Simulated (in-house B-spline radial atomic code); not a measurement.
**Pu⁵⁰⁺: excited configurations**

How much energy does it take to promote electrons of Pu⁵⁰⁺ to other shells? Each configuration is solved by itself and compared with the reference.

Method: Dirac-Hartree-Fock, average of configuration, Fermi nucleus, basis-set limit. Code: in-house B-spline radial atomic code version 1.

## Step 1: The atom as given

```
element       : plutonium (Z = 94)
charge        : +50
electrons     : 44
configuration : [Kr] 4d8
Hamiltonian   : Dirac-Coulomb
nucleus       : Fermi, rms radius 5.895 fm
```

Outer shells as boxes (Hund's rule):

[Kr] 4d8
```
[Kr] core
4d [↑↓][↑↓][↑↓][↑ ][↑ ]
```

The boxes draw the filling by Hund's rule, which heavy ions in jj coupling don't follow; these runs average over all states of the configuration.

Input settings:

```ini
Z = 94
electrons = 44.0
configuration = [Kr] 4d8
hamiltonian = dirac
method = hf
spin_polarised = False
nucleus = fermi
rms_radius = 5.8948
mass_number = 244
atomic_mass = 244.064204401
speed_of_light = 137.035999084
```

From the earlier run of the reference: total energy -27916.242054 hartree. Levels, eight at most:

| orbital | occupation | energy (eV) | <r> (bohr) |
| --- | --- | --- | --- |
| 3p3/2 | 4 | -7030.48 | 0.1504 |
| 3d3/2 | 4 | -6448.58 | 0.1297 |
| 3d5/2 | 6 | -6245.44 | 0.1349 |
| 4s1/2 | 2 | -3750.85 | 0.2896 |
| 4p1/2 | 2 | -3576.60 | 0.2854 |
| 4p3/2 | 4 | -3254.08 | 0.3126 |
| 4d3/2 | 3.2 | -2988.80 | 0.3008 |
| 4d5/2 | 4.8 | -2925.12 | 0.3085 |

## Step 2: [Kr] 4d7 6d1

Changes to the settings of step 1:

```diff
@@ -2,3 +2,3 @@
 electrons = 44.0
-configuration = [Kr] 4d8
+configuration = [Kr] 4d7 6d1
 hamiltonian = dirac
```

From the run's result record (rounded, not every field):

```text
{
  "status": "converged",
  "iterations": 8,
  "energy [hartree]": {"total": -27850.3766825, "kinetic": 34840.3719856, "nuclear": -68113.8150318, "coulomb": 5800.87277747, "exact_exchange": -377.806413809},
  "breit [hartree]": {"gaunt": 44.36908, "retardation": -4.602783, "frequency_dependence": -1.121047},
  "qed [hartree]": {"self_energy": 37.20576, "uehling": -9.581077, "wichmann_kroll": 0.5229246},
  "total_with_corrections [hartree]": -27783.5470067,
  "orbitals [hartree, bohr; first row names the columns]": [
    ["name", "occ", "eps", "<r>"],
    ["1s1/2", 2.0, -4601.8803, 0.013227],
    ["2s1/2", 2.0, -949.13688, 0.054662],
    ["2p1/2", 2.0, -918.2795, 0.044183],
    ["2p3/2", 4.0, -761.47328, 0.054634],
    ["3s1/2", 2.0, -311.57461, 0.14111],
    ["3p1/2", 2.0, -297.76357, 0.1324],
    ["3p3/2", 4.0, -260.25915, 0.15025],
    ["3d3/2", 4.0, -238.92829, 0.12955],
    ["3d5/2", 6.0, -231.44705, 0.13479],
    ["4s1/2", 2.0, -139.21613, 0.28882],
    ["4p1/2", 2.0, -132.79365, 0.28447],
    ["4p3/2", 4.0, -120.85231, 0.31147],
    ["4d3/2", 2.8, -111.24237, 0.29942],
    ["4d5/2", 4.2, -108.88003, 0.30697],
    ["6d3/2", 0.4, -42.828594, 0.83981],
    ["6d5/2", 0.6, -42.30066, 0.85099]
  ],
  "sum_r [bohr^k]": {"-1": 724.7927, "1": 8.284255, "2": 2.782467},
  "energy_minus_base [hartree]": 65.8653716,
  "energy_minus_base_with_corrections [hartree]": 65.8027791
}
```

It took 0.5 s on 1 thread, shared host.

energy_minus_base is the energy less that of the reference run.

## Step 3: Configuration [Ar] 3d9 4s2 4p6 4d8 5g1

Changes to the settings of step 2:

```diff
@@ -2,3 +2,3 @@
 electrons = 44.0
-configuration = [Kr] 4d7 6d1
+configuration = [Ar] 3d9 4s2 4p6 4d8 5g1
 hamiltonian = dirac
```

Main fields:

```text
{
  "status": "converged",
  "iterations": 8,
  "energy [hartree]": {"total": -27738.1081091, "kinetic": 34729.770566, "nuclear": -67834.322982, "coulomb": 5737.54182787, "exact_exchange": -371.097520982},
  "breit [hartree]": {"gaunt": 44.09389, "retardation": -4.572442, "frequency_dependence": -1.1211},
  "qed [hartree]": {"self_energy": 37.22072, "uehling": -9.585213, "wichmann_kroll": 0.5231496},
  "total_with_corrections [hartree]": -27671.5121997,
  "orbitals [hartree, bohr; first row names the columns]": [
    ["name", "occ", "eps", "<r>"],
    ["1s1/2", 2.0, -4604.9356, 0.013227],
    ["2s1/2", 2.0, -952.04793, 0.054642],
    ["2p1/2", 2.0, -921.24569, 0.044166],
    ["2p3/2", 4.0, -764.35255, 0.054601],
    ["3s1/2", 2.0, -313.02888, 0.14073],
    ["3p1/2", 2.0, -299.29505, 0.132],
    ["3p3/2", 4.0, -261.526, 0.14973],
    ["3d3/2", 3.6, -240.77475, 0.12853],
    ["3d5/2", 5.4, -233.21863, 0.1337],
    ["4s1/2", 2.0, -139.3249, 0.28773],
    ["4p1/2", 2.0, -132.97104, 0.28324],
    ["4p3/2", 4.0, -120.90771, 0.31019],
    ["4d3/2", 3.2, -111.27083, 0.29834],
    ["4d5/2", 4.8, -108.87587, 0.30595],
    ["5g7/2", 0.44444, -54.032202, 0.49981],
    ["5g9/2", 0.55556, -53.938311, 0.50159]
  ],
  "sum_r [bohr^k]": {"-1": 721.8195, "1": 8.078254, "2": 2.319978},
  "energy_minus_base [hartree]": 178.133945,
  "energy_minus_base_with_corrections [hartree]": 177.837586
}
```

It took 0.69 s on 1 thread, shared host.

Radial density 4πr²n(r) and radial functions P(r) = rR(r):

| r (bohr) | 4πr²n | 3d5/2 | 4d5/2 | 5g9/2 |
| --- | --- | --- | --- | --- |
| 0.00120 | 32.35 | 0.0001 | 0.0001 | 0.0000 |
| 0.00176 | 51.04 | 0.0003 | 0.0002 | 0.0000 |
| 0.00258 | 76.49 | 0.0010 | 0.0006 | 0.0000 |
| 0.00378 | 106.6 | 0.0029 | 0.0019 | 0.0000 |
| 0.00555 | 134.3 | 0.0084 | 0.0054 | 0.0000 |
| 0.00815 | 147.5 | 0.0239 | 0.0154 | 0.0000 |
| 0.0120 | 139.7 | 0.0659 | 0.0424 | 0.0000 |
| 0.0176 | 129.1 | 0.1709 | 0.1096 | 0.0000 |
| 0.0258 | 148.9 | 0.4110 | 0.2611 | 0.0002 |
| 0.0378 | 181.3 | 0.8887 | 0.5531 | 0.0013 |
| 0.0555 | 161.2 | 1.6603 | 0.9845 | 0.0066 |
| 0.0815 | 145.2 | 2.5084 | 1.3062 | 0.0298 |
| 0.120 | 161.1 | 2.8082 | 0.9148 | 0.1175 |
| 0.176 | 87.24 | 2.0583 | -0.5292 | 0.3745 |
| 0.258 | 77.84 | 0.8316 | -1.9450 | 0.9075 |
| 0.378 | 48.14 | 0.1437 | -1.7085 | 1.5082 |
| 0.555 | 5.948 | 0.0063 | -0.5445 | 1.4603 |
| 0.815 | 0.4050 | -0.0001 | -0.0479 | 0.6195 |
| 1.20 | 0.005441 | 0.0000 | -0.0007 | 0.0741 |
| 1.76 | 2.005e-06 | 0.0000 | 0.0000 | 0.0014 |

Clear maxima of the radial density (full grid of the record): 0.0081, 0.038, 0.12, 0.26 bohr.

X-ray form factor of the spherical density:

| sinθ/λ (1/Å) | f (electrons) |
| --- | --- |
| 0 | 44.000 |
| 0.1 | 43.830 |
| 0.2 | 43.325 |
| 0.3 | 42.508 |
| 0.4 | 41.410 |
| 0.6 | 38.541 |
| 0.8 | 35.100 |
| 1 | 31.469 |
| 1.4 | 24.790 |
| 1.8 | 19.819 |
| 2.5 | 14.890 |
| 4 | 9.256 |
| 6 | 5.331 |

## Step 4: [Ar] 3d10 4s2 4p5 4d8 7p1

Changes to the settings of step 3:

```diff
@@ -2,3 +2,3 @@
 electrons = 44.0
-configuration = [Ar] 3d9 4s2 4p6 4d8 5g1
+configuration = [Ar] 3d10 4s2 4p5 4d8 7p1
 hamiltonian = dirac
```

Main fields:

```text
{
  "status": "converged",
  "iterations": 8,
  "energy [hartree]": {"total": -27825.3257223, "kinetic": 34801.700233, "nuclear": -68034.0407419, "coulomb": 5783.0858433, "exact_exchange": -376.071056667},
  "breit [hartree]": {"gaunt": 44.26123, "retardation": -4.587686, "frequency_dependence": -1.113415},
  "qed [hartree]": {"self_energy": 37.18389, "uehling": -9.578708, "wichmann_kroll": 0.522755},
  "total_with_corrections [hartree]": -27758.6008445,
  "orbitals [hartree, bohr; first row names the columns]": [
    ["name", "occ", "eps", "<r>"],
    ["1s1/2", 2.0, -4602.6075, 0.013226],
    ["2s1/2", 2.0, -949.58227, 0.054658],
    ["2p1/2", 2.0, -918.75544, 0.044182],
    ["2p3/2", 4.0, -761.91091, 0.054634],
    ["3s1/2", 2.0, -311.93683, 0.14111],
    ["3p1/2", 2.0, -298.11083, 0.13252],
    ["3p3/2", 4.0, -260.60658, 0.15042],
    ["3d3/2", 4.0, -239.3185, 0.12954],
    ["3d5/2", 6.0, -231.83664, 0.13478],
    ["4s1/2", 2.0, -139.38046, 0.28876],
    ["4p1/2", 1.6667, -133.18924, 0.28426],
    ["4p3/2", 3.3333, -121.25451, 0.31114],
    ["4d3/2", 3.2, -111.47628, 0.29939],
    ["4d5/2", 4.8, -109.11427, 0.3069],
    ["7p1/2", 0.33333, -33.562365, 1.1244],
    ["7p3/2", 0.66667, -32.064964, 1.1777]
  ],
  "sum_r [bohr^k]": {"-1": 723.944, "1": 8.597874, "2": 3.480337},
  "energy_minus_base [hartree]": 90.9163319,
  "energy_minus_base_with_corrections [hartree]": 90.7489413
}
```

It took 0.53 s on 1 thread, shared host.

## Step 5: Run with [Ar] 3d10 4s2 4p5 4d9

Changes to the settings of step 4:

```diff
@@ -2,3 +2,3 @@
 electrons = 44.0
-configuration = [Ar] 3d10 4s2 4p5 4d8 7p1
+configuration = [Ar] 3d10 4s2 4p5 4d9
 hamiltonian = dirac
```

Main fields:

```text
{
  "status": "converged",
  "iterations": 8,
  "energy [hartree]": {"total": -27901.047756, "kinetic": 34875.9366955, "nuclear": -68276.9503239, "coulomb": 5881.02815181, "exact_exchange": -381.062279411},
  "breit [hartree]": {"gaunt": 44.33648, "retardation": -4.600008, "frequency_dependence": -1.111914},
  "qed [hartree]": {"self_energy": 37.17535, "uehling": -9.576754, "wichmann_kroll": 0.5226433},
  "total_with_corrections [hartree]": -27834.265126,
  "orbitals [hartree, bohr; first row names the columns]": [
    ["name", "occ", "eps", "<r>"],
    ["1s1/2", 2.0, -4599.9748, 0.013226],
    ["2s1/2", 2.0, -946.96725, 0.054663],
    ["2p1/2", 2.0, -916.12389, 0.044187],
    ["2p3/2", 4.0, -759.30119, 0.054642],
    ["3s1/2", 2.0, -309.63276, 0.1412],
    ["3p1/2", 2.0, -295.77775, 0.13262],
    ["3p3/2", 4.0, -258.33685, 0.15057],
    ["3d3/2", 4.0, -236.98938, 0.12967],
    ["3d5/2", 6.0, -229.52566, 0.13492],
    ["4s1/2", 2.0, -137.67292, 0.28964],
    ["4p1/2", 1.6667, -131.49818, 0.28523],
    ["4p3/2", 3.3333, -119.65996, 0.31234],
    ["4d3/2", 3.6, -109.74617, 0.30087],
    ["4d5/2", 5.4, -107.408, 0.30847]
  ],
  "sum_r [bohr^k]": {"-1": 726.5281, "1": 7.765486, "2": 2.098583},
  "energy_minus_base [hartree]": 15.1942981,
  "energy_minus_base_with_corrections [hartree]": 15.0846598
}
```

It took 0.43 s on 1 thread, shared host.

## Step 6: [Ar] 3d9 4s2 4p6 4d8 7d1

Changes to the settings of step 5:

```diff
@@ -2,3 +2,3 @@
 electrons = 44.0
-configuration = [Ar] 3d10 4s2 4p5 4d9
+configuration = [Ar] 3d9 4s2 4p6 4d8 7d1
 hamiltonian = dirac
```

Main fields:

```text
{
  "status": "converged",
  "iterations": 8,
  "energy [hartree]": {"total": -27714.6425791, "kinetic": 34707.012822, "nuclear": -67743.679213, "coulomb": 5692.83015599, "exact_exchange": -370.806344081},
  "breit [hartree]": {"gaunt": 44.11057, "retardation": -4.575401, "frequency_dependence": -1.121279},
  "qed [hartree]": {"self_energy": 37.22146, "uehling": -9.585221, "wichmann_kroll": 0.5231502},
  "total_with_corrections [hartree]": -27648.0324868,
  "orbitals [hartree, bohr; first row names the columns]": [
    ["name", "occ", "eps", "<r>"],
    ["1s1/2", 2.0, -4605.9008, 0.013227],
    ["2s1/2", 2.0, -953.03938, 0.054643],
    ["2p1/2", 2.0, -922.22953, 0.044167],
    ["2p3/2", 4.0, -765.34508, 0.054603],
    ["3s1/2", 2.0, -314.09074, 0.14074],
    ["3p1/2", 2.0, -300.35066, 0.13201],
    ["3p3/2", 4.0, -262.59209, 0.14975],
    ["3d3/2", 3.6, -241.82751, 0.12855],
    ["3d5/2", 5.4, -234.27493, 0.13372],
    ["4s1/2", 2.0, -140.37891, 0.28756],
    ["4p1/2", 2.0, -134.02398, 0.28305],
    ["4p3/2", 4.0, -121.93846, 0.30989],
    ["4d3/2", 3.2, -112.30482, 0.29798],
    ["4d5/2", 4.8, -109.90405, 0.30555],
    ["7d3/2", 0.4, -30.70169, 1.1916],
    ["7d5/2", 0.6, -30.381968, 1.2047]
  ],
  "sum_r [bohr^k]": {"-1": 720.8552, "1": 8.772221, "2": 3.654695},
  "energy_minus_base [hartree]": 201.599475,
  "energy_minus_base_with_corrections [hartree]": 201.317299
}
```

Run time: 0.54 s. Hardware: 1 thread, shared host.

## Step 7: The excitation energies

| net move | configuration | energy above the reference (eV) | with Breit, QED, recoil (eV) | largest <r> (bohr) |
| --- | --- | --- | --- | --- |
| 4p → 4d | [Ar] 3d10 4s2 4p5 4d9 | 413.46 | 410.47 | 0.312 |
| 4d → 6d | [Kr] 4d7 6d1 | 1792.29 | 1790.58 | 0.851 |
| 4p → 7p | [Ar] 3d10 4s2 4p5 4d8 7p1 | 2473.96 | 2469.40 | 1.18 |
| 3d → 5g | [Ar] 3d9 4s2 4p6 4d8 5g1 | 4847.27 | 4839.21 | 0.502 |
| 3d → 7d | [Ar] 3d9 4s2 4p6 4d8 7d1 | 5485.80 | 5478.12 | 1.20 |

Quantum defects of the promoted electron, δ = n − ζ/√(−2ε) with ζ = 51 and ε its orbital energy in hartree:

| promotion | δ |
| --- | --- |
| 4d → 6d | 0.469 |
| 4p → 7p | 0.680 |
| 3d → 5g | 0.092 |
| 3d → 7d | 0.471 |

**Reading.** At the bottom stands 4p → 4d (413.46 eV), at the top 3d → 7d (5485.80 eV). 2 of them lie more than 2 % above the ionisation threshold that Koopmans' theorem gives (2925.12 eV), where such states can decay by emitting an electron. Of those tabulated, the defect is largest for 7p (0.68) and least for 5g (0.09). Two partly filled shells share a symmetry and can mix in the average, which may lower the energy, for: 4d → 6d; 4p → 7p; 3d → 5g; 3d → 7d. These are averages over configurations, without correlation, not spectroscopic levels.
